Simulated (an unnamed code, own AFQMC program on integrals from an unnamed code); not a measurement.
# The germanium atom (triplet): AFQMC on the coupled-cluster ladder, def2-SVP

Aim: compute the germanium atom (triplet) with auxiliary-field quantum Monte Carlo on the same integrals as coupled cluster, and set the energies side by side.

Computed with the unnamed code, Gaussian basis, and an in-house AFQMC program on its integrals; all values are calculated. Level: def2-SVP, frozen cores.

The runs, in order: Full CI; PBE (unrestricted); r2SCAN (unrestricted); PBE0 (unrestricted); CCSD(T) on UHF; B3LYP (unrestricted); Full CI; wB97M-V (unrestricted); B2PLYP (unrestricted); Full CI (quintet); CCSDT(Q) on UHF; Phaseless AFQMC, CISD trial on UHF; Phaseless AFQMC, single-determinant trial on UHF; Free-projection AFQMC, CISD trial on UHF.

## 1. The atom

A free atom, in its lowest state of this spin that the program finds. No spin-orbit coupling is included. The filled d shell of Ge may be among the frozen orbitals whatever the setting's name suggests; the logs give the count.

1 atom, charge 0, spin multiplicity 3.

## 2. Full CI

in.yaml

```yaml
crystal:
  periodic: [false, false, false]
  atoms:
    - {symbol: Ge, position_ang: [0.000000, 0.000000, 0.000000]}
basis:
  gaussian: {orbitals: def2-SVP}
magnetization: {spin_polarized: false, initial_magnetization: 2}
correlation: {method: fci, electrons: outside_noble_gas}
```

Launch:

```
$ dft run in.yaml --threads 1 --pin off --events-out ev --progress --plain --max-ram 24576MiB --backend cuda --devices 0, --max-vram 18GiB
```

Log:

```text
Functional definition: HF
  name "HF"
  cite "Fock, Z. Phys. 61, 126 (1930) doi:10.1007/BF01340294"
  parent pbe
  exchange = exact_x
  correlation = 0
284 factors; integrals over basis functions are off by at most 4.2e-8 eV
mean field evaluation 1: about -56464.9454 eV, gradient 3.3e0 eV
mean field evaluation 2: about -56464.9454 eV, gradient 3.3e0 eV
mean field evaluation 4: about -56465.1100 eV, gradient 6.4e-1 eV
mean field evaluation 8: about -56465.1108 eV, gradient 2.6e-4 eV
mean field evaluation 16: about -56465.1108 eV, gradient 6.8e-4 eV
mean field evaluation 32: about -56465.1108 eV, gradient 9.0e-5 eV
mean field -56465.11082294 eV, -2075.0545493164 hartree, gradient 1.6e-6 eV, S^2 2.000000; 3 other end points of the search recorded, 0 dependent functions left out
14 core orbitals not correlated: weight in the atoms' cores, before any rotation towards them, 1.000 or more for the frozen orbitals, at most 0.000 for the correlated occupied ones
reference -56465.11082294 eV, -2075.0545493164 hartree; 3, 1 occupied and 15, 17 virtual orbitals, 284 factors
state -56466.77577293 eV, -2075.1157351000 hartree
Total energy: -56466.77577293 eV, -2075.1157351000 hartree
```

Wall time 2.9 s (1 × NVIDIA H100 80GB HBM3 with 1 thread of AMD EPYC 7R13 (Zen 3), shared host); peak host memory 1.5 GiB.

From the report: 2,920 determinants, symmetry B2g.

## 3. PBE (unrestricted)

in.yaml

```yaml
crystal:
  periodic: [false, false, false]
  atoms:
    - {symbol: Ge, position_ang: [0.000000, 0.000000, 0.000000]}
basis:
  gaussian: {orbitals: def2-SVP}
magnetization: {spin_polarized: true, initial_magnetization: 2}
hamiltonian: {xc: {name: PBE}}
output: {orbitals: {seedname: orbitals}}
```

Launch:

```
$ dft run in.yaml --threads 1 --pin off --events-out ev --progress --plain --max-ram 8192MiB --backend cpu
```

Log:

```text
Functional definition: PBE
  name "PBE"
  cite "Perdew, Burke & Ernzerhof, Phys. Rev. Lett. 77, 3865 (1996) doi:10.1103/PhysRevLett.77.3865"
  parent pbe
  parameter kappa = 0.804
  parameter beta = 0.06672455060314922
  exchange = pbe_x(kappa = kappa, mu = beta*pi^2/3)
  correlation = pbe_c(beta = beta)
298 factors; their error is unknown
mean field evaluation 1: about -56500.0081 eV, gradient 8.6e0 eV
mean field evaluation 2: about -56500.0374 eV, gradient 8.9e0 eV
mean field evaluation 4: about -56500.1590 eV, gradient 9.6e-2 eV
mean field evaluation 8: about -56500.1184 eV, gradient 1.8e-4 eV
mean field evaluation 16: about -56500.1184 eV, gradient 2.1e-5 eV
mean field -56500.11840939 eV, -2076.3410543895 hartree, gradient 7.6e-6 eV, S^2 2.001880; 2 other end points of the search recorded, 0 dependent functions left out
reference -56500.11843289 eV, -2076.3410552528 hartree; 17, 15 occupied and 15, 17 virtual orbitals, 298 factors
Total energy: -56500.11843289 eV, -2076.3410552528 hartree
```

Wall time 0.61 s (1 thread of AMD EPYC 7R13 (Zen 3), shared host); peak memory 1.5 GiB.

From the report: ⟨S²⟩ of the determinant 2.002 (pure triplet: 2.00).

## 4. r2SCAN (unrestricted)

Edit in.yaml of step 3 so:

```diff
@@ -7,3 +7,2 @@
 magnetization: {spin_polarized: true, initial_magnetization: 2}
-hamiltonian: {xc: {name: PBE}}
-output: {orbitals: {seedname: orbitals}}
+hamiltonian: {xc: {name: r2SCAN}}
```

Launched as before.

Log:

```text
Functional definition: r2SCAN
  name "r2SCAN"
  cite "Furness, Kaplan, Ning, Perdew & Sun, J. Phys. Chem. Lett. 11, 8208 (2020) doi:10.1021/acs.jpclett.0c02405"
  cite "Furness, Kaplan, Ning, Perdew & Sun, J. Phys. Chem. Lett. 11, 9248 (2020) doi:10.1021/acs.jpclett.0c03077"
  parent r2scan
  parameter k0 = 0.174
  parameter k1 = 0.065
  parameter a1 = 4.9479
  exchange = r2scan_x(k0 = k0, k1 = k1, a1 = a1)
  correlation = r2scan_c
298 factors; their error is unknown
mean field evaluation 1: about -56508.4027 eV, gradient 5.7e0 eV
mean field evaluation 2: about -56508.4696 eV, gradient 5.1e0 eV
mean field evaluation 4: about -56508.5104 eV, gradient 1.3e-1 eV
mean field evaluation 8: about -56508.4726 eV, gradient 1.7e-3 eV
mean field evaluation 16: about -56508.4726 eV, gradient 4.7e-5 eV
mean field -56508.47258612 eV, -2076.6480647216 hartree, gradient 7.5e-5 eV, S^2 2.004477; 2 other end points of the search recorded, 0 dependent functions left out
reference -56508.47259423 eV, -2076.6480650196 hartree; 17, 15 occupied and 15, 17 virtual orbitals, 298 factors
Total energy: -56508.47259423 eV, -2076.6480650196 hartree
```

Run time: 1.6 s. Hardware: 1 thread of AMD EPYC 7R13 (Zen 3), shared host; peak memory 1.5 GiB.

From the report: ⟨S²⟩ of the determinant 2.004 (pure triplet: 2.00).

## 5. PBE0 (unrestricted)

Edit in.yaml of step 4 so:

```diff
@@ -7,2 +7,3 @@
 magnetization: {spin_polarized: true, initial_magnetization: 2}
-hamiltonian: {xc: {name: r2SCAN}}
+hamiltonian: {xc: {name: PBE0}}
+output: {orbitals: {seedname: orbitals}}
```

Launched as before.

Log:

```text
Functional definition: PBE0
  name "PBE0"
  cite "Adamo & Barone, J. Chem. Phys. 110, 6158 (1999) doi:10.1063/1.478522"
  cite "Perdew, Burke & Ernzerhof, Phys. Rev. Lett. 77, 3865 (1996) doi:10.1103/PhysRevLett.77.3865"
  parent pbe
  parameter a = 0.25
  parameter kappa = 0.804
  parameter beta = 0.06672455060314922
  exchange = (1 - a)*pbe_x(kappa = kappa, mu = beta*pi^2/3) + a*exact_x
  correlation = pbe_c(beta = beta)
220 factors; integrals over basis functions are off by at most 4.1e-4 eV
mean field evaluation 1: about -56501.5224 eV, gradient 4.6e0 eV
mean field evaluation 2: about -56501.5664 eV, gradient 3.7e0 eV
mean field evaluation 4: about -56501.5883 eV, gradient 6.5e-2 eV
mean field evaluation 8: about -56501.5883 eV, gradient 1.4e-4 eV
mean field -56501.58827755 eV, -2076.3950710479 hartree, gradient 9.9e-6 eV, S^2 2.002986; 0 other end points of the search recorded, 0 dependent functions left out
reference -56501.58829510 eV, -2076.3950716929 hartree; 17, 15 occupied and 15, 17 virtual orbitals, 220 factors
Total energy: -56501.58829510 eV, -2076.3950716929 hartree
```

Wall time 0.39 s (1 thread of AMD EPYC 7R13 (Zen 3), shared host); peak memory 1.5 GiB.

From the report: ⟨S²⟩ of the determinant 2.003 (pure triplet: 2.00).

## 6. CCSD(T) on UHF

Edit in.yaml of step 5 so:

```diff
@@ -7,3 +7,2 @@
 magnetization: {spin_polarized: true, initial_magnetization: 2}
-hamiltonian: {xc: {name: PBE0}}
-output: {orbitals: {seedname: orbitals}}
+correlation: {method: ccsd_t, electrons: outside_noble_gas, hamiltonian_folder: ham}
```

Launch:

```
$ dft run in.yaml --threads 1 --pin off --events-out ev --progress --plain --max-ram 24576MiB --backend cuda --devices 0, --max-vram 18GiB
```

Log, cut to the lines that bear on the results:

```text
Functional definition: HF
  name "HF"
  cite "Fock, Z. Phys. 61, 126 (1930) doi:10.1007/BF01340294"
  parent pbe
[...]
220 factors; integrals over basis functions are off by at most 4.1e-4 eV
[...]
mean field -56465.20606705 eV, -2075.0580494726 hartree, gradient 1.6e-6 eV, S^2 2.009032; 5 other end points of the search recorded, 0 dependent functions left out
14 core orbitals not correlated: weight in the atoms' cores, before any rotation towards them, 1.000 or more for the frozen orbitals, at most 0.000 for the correlated occupied ones
reference -56465.20606705 eV, -2075.0580494726 hartree; 3, 1 occupied and 15, 17 virtual orbitals, 220 factors
second order -1.11531122 eV of doubles, -0.00000000 eV of singles
cycle   1  -1.41429210 eV  change   -3.0e-1 eV  update   5.0e-2
[...]
cycle   9  -1.54874898 eV  change    9.9e-7 eV  update   1.4e-7
perturbative correction -0.02285555 eV, -0.0008399259 hartree
Total energy: -56466.77767157 eV, -2075.1158048738 hartree
```

Wall time 2.6 s (1 × NVIDIA H100 80GB HBM3 with 1 thread of AMD EPYC 7R13 (Zen 3), shared host); peak host memory 1.5 GiB.

From the report: ⟨S²⟩ of the determinant 2.009 (pure triplet: 2.00); correlation -1.5716 eV; T1 0.008; largest double amplitude 0.10.

This run also writes the integrals to the folder ham.

## 7. B3LYP (unrestricted)

Edit in.yaml of step 6 so:

```diff
@@ -7,2 +7,2 @@
 magnetization: {spin_polarized: true, initial_magnetization: 2}
-correlation: {method: ccsd_t, electrons: outside_noble_gas, hamiltonian_folder: ham}
+hamiltonian: {xc: {name: B3LYP}}
```

Launch:

```
$ dft run in.yaml --threads 1 --pin off --events-out ev --progress --plain --max-ram 8192MiB --backend cpu
```

Log, cut to the lines that bear on the results:

```text
Functional definition: B3LYP
  name "B3LYP"
  cite "Stephens, Devlin, Chabalowski & Frisch, J. Phys. Chem. 98, 11623 (1994) doi:10.1021/j100096a001"
  cite "Becke, Phys. Rev. A 38, 3098 (1988) doi:10.1103/PhysRevA.38.3098"
  cite "Lee, Yang & Parr, Phys. Rev. B 37, 785 (1988) doi:10.1103/PhysRevB.37.785"
  cite "Vosko, Wilk & Nusair, Can. J. Phys. 58, 1200 (1980) doi:10.1139/p80-159"
[...]
220 factors; integrals over basis functions are off by at most 4.1e-4 eV
[...]
mean field -56509.99313950 eV, -2076.7039440274 hartree, gradient 5.3e-6 eV, S^2 2.001976; 1 other end points of the search recorded, 0 dependent functions left out
reference -56509.99328893 eV, -2076.7039495190 hartree; 17, 15 occupied and 15, 17 virtual orbitals, 220 factors
Total energy: -56509.99328893 eV, -2076.7039495190 hartree
```

It took 0.61 s on 1 thread of AMD EPYC 7R13 (Zen 3), shared host; peak memory 1.5 GiB.

From the report: ⟨S²⟩ of the determinant 2.002 (pure triplet: 2.00).

## 8. Full CI

in.yaml

```yaml
hamiltonian:
  integrals:
    folder: ../ham
correlation: {method: fci}
```

Launch:

```
$ dft run in.yaml --threads 1 --pin off --events-out ev --progress --plain --max-ram 24576MiB --backend cuda --devices 0, --max-vram 18GiB
```

Log:

```text
Functional definition: HF
  name "HF"
  cite "Fock, Z. Phys. 61, 126 (1930) doi:10.1007/BF01340294"
  parent pbe
  exchange = exact_x
  correlation = 0
reference -56465.20606705 eV, -2075.0580494726 hartree; 3, 1 occupied and 15, 17 virtual orbitals, 220 factors
state -56466.78637697 eV, -2075.1161247912 hartree
Total energy: -56466.78637697 eV, -2075.1161247912 hartree
```

Wall time 1.9 s (1 × NVIDIA H100 80GB HBM3 with 1 thread of AMD EPYC 7R13 (Zen 3), shared host); peak host memory 1.5 GiB.

From the report: 1,840 determinants.

## 9. wB97M-V (unrestricted)

in.yaml

```yaml
crystal:
  periodic: [false, false, false]
  atoms:
    - {symbol: Ge, position_ang: [0.000000, 0.000000, 0.000000]}
basis:
  gaussian: {orbitals: def2-SVP}
magnetization: {spin_polarized: true, initial_magnetization: 2}
hamiltonian: {xc: {name: wB97M-V}}
output: {orbitals: {seedname: orbitals}}
```

Launch:

```
$ dft run in.yaml --threads 1 --pin off --events-out ev --progress --plain --max-ram 8192MiB --backend cpu
```

Log, cut to the lines that bear on the results:

```text
Functional definition: wB97M-V
  name "wB97M-V"
  cite "Mardirossian & Head-Gordon, J. Chem. Phys. 144, 214110 (2016) doi:10.1063/1.4952647"
  cite "Becke, J. Chem. Phys. 107, 8554 (1997) doi:10.1063/1.475007"
  cite "Vydrov & Van Voorhis, J. Chem. Phys. 133, 244103 (2010) doi:10.1063/1.3521275"
  # Of w^i u^j: cxij and so on, Table III.
[...]
  gx(w, u) = 1 - cx + cx01*u + cx10*w
  gss(w, u) = css00 + css04*u^4 + css10*w + css20*w^2 + css43*w^4*u^3
  gos(w, u) = cos00 + cos10*w + (cos20 + cos21*u)*w^2 + (cos60 + cos61*u)*w^6
[...]
      + integral(e_c_pw_mod_opposite_spin*gos(b97_w_opposite, b97_u_opposite)) + vv10(b, c)
220 factors; integrals over basis functions are off by at most 4.1e-4 eV
55 factors; integrals over basis functions are off by at most 5.1e-5 eV
[...]
mean field -56505.72723056 eV, -2076.5471747657 hartree, gradient 7.0e-5 eV, S^2 2.002317; 0 other end points of the search recorded, 0 dependent functions left out
reference -56505.72725251 eV, -2076.5471755723 hartree; 17, 15 occupied and 15, 17 virtual orbitals, 220 factors
Total energy: -56505.72725251 eV, -2076.5471755723 hartree
```

It took 1.4 s on 1 thread of AMD EPYC 7R13 (Zen 3), shared host; peak memory 1.5 GiB.

From the report: ⟨S²⟩ of the determinant 2.002 (pure triplet: 2.00).

## 10. B2PLYP (unrestricted)

Edit in.yaml of step 9 so:

```diff
@@ -7,3 +7,3 @@
 magnetization: {spin_polarized: true, initial_magnetization: 2}
-hamiltonian: {xc: {name: wB97M-V}}
-output: {orbitals: {seedname: orbitals}}
+hamiltonian: {xc: {name: B2PLYP}}
+correlation: {electrons: outside_noble_gas}
```

Launched as before.

Log, cut to the lines that bear on the results:

```text
Functional definition: B2PLYP
  name "B2PLYP"
  cite "Grimme, J. Chem. Phys. 124, 034108 (2006) doi:10.1063/1.2148954"
  cite "Becke, Phys. Rev. A 38, 3098 (1988) doi:10.1103/PhysRevA.38.3098"
  cite "Lee, Yang & Parr, Phys. Rev. B 37, 785 (1988) doi:10.1103/PhysRevB.37.785"
[...]
220 factors; integrals over basis functions are off by at most 4.1e-4 eV
[...]
mean field -56497.08288166 eV, -2076.2295008029 hartree, gradient 3.8e-6 eV, S^2 2.004020; 0 other end points of the search recorded, 0 dependent functions left out
14 core orbitals not correlated: weight in the atoms' cores, before any rotation towards them, 1.000 or more for the frozen orbitals, at most 0.000 for the correlated occupied ones
reference -56497.08297664 eV, -2076.2295042932 hartree; 3, 1 occupied and 15, 17 virtual orbitals, 220 factors
second order -1.42224018 eV of doubles, -0.00000000 eV of singles
Total energy: -56497.46698149 eV, -2076.2436162111 hartree
```

Run time: 0.42 s. Hardware: 1 thread of AMD EPYC 7R13 (Zen 3), shared host; peak memory 1.5 GiB.

From the report: ⟨S²⟩ of the determinant 2.004 (pure triplet: 2.00).

(Part 1 of 2 ends here.)
